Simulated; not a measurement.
# Pu⁵³⁺ in [Kr] 4d5: an all-electron calculation

One table from this session's results is given with a row withheld; the runs are named, their logs left out.

The numbers are computed with a radial shooting solver on a logarithmic mesh, Libxc functionals (scalar-relativistic Kohn-Sham, PBE, spin-polarised, spherical densities, finite nucleus; open shells are filled with parallel spins first), except any that are marked as measured or tabulated.

### What is computed

| Quantity | Value |
| --- | --- |
| element | plutonium (Z = 94) |
| charge | +53 |
| electrons | 41 |
| configuration | [Kr] 4d5 |
| nuclear rms radius | 5.8948 fm |

Outer shells as boxes (Hund's rule):

Pu⁵³⁺
```
[Kr] core
4d [↑ ][↑ ][↑ ][↑ ][↑ ]
```

Set-up of the first run:

Input:

```text
Z 94
configuration [Kr] 4d5
relativity scalar-relativistic
functional pbe,pbe
spin polarised
nucleus finite rms 5.8948 fm
c 137.035999084
```

Command:

```console
$ python run_ks.py task.json out
```

All runs below come from this command, one after another.

One table of the session follows, with a row left open; its other results are not shown here.

Radial moments (bohr): The rows 1s up and 1s down agree to the last digit and may rest on the same set-up.

```
  level      <r>  outermost maximum (interpolated)  90 % within  nodes
  1s up  0.01323                           0.00782       0.0245      0
1s down  0.01323                           0.00782       0.0245      0
  2s up  0.05547                            0.0467       0.0867      1
2s down  0.05547                            0.0467       0.0867      1
  2p up  0.05197                            0.0402       0.0851      0
2p down        ?                                 ?            ?      ?
  3s up   0.1419                             0.132        0.208      2
3s down   0.1418                             0.132        0.208      2
  3p up   0.1459                             0.135        0.218      1
3p down   0.1459                             0.135        0.218      1
  3d up   0.1324                             0.110        0.204      0
3d down   0.1324                             0.110        0.204      0
  4s up   0.2867                             0.282        0.406      3
4s down   0.2868                             0.282        0.406      3
  4p up   0.3015                             0.297        0.430      2
4p down   0.3018                             0.297        0.431      2
  4d up   0.2999                             0.292        0.436      1
4d down   0.3002                             0.292        0.437      1
```

**Question.** Estimate the row for 2p down.

As computed: <r>: 0.05196; outermost maximum (interpolated): 0.0401; 90 % within: 0.0850; nodes: 0. In the column «<r>» it lies between 1s down (0.01323) and 2p up (0.05197).

Caveats from the session: Open shells are spherical and high-spin; term and fine-structure splittings are not resolved.

The run behind this took 0.19 s on one thread (processor not recorded).
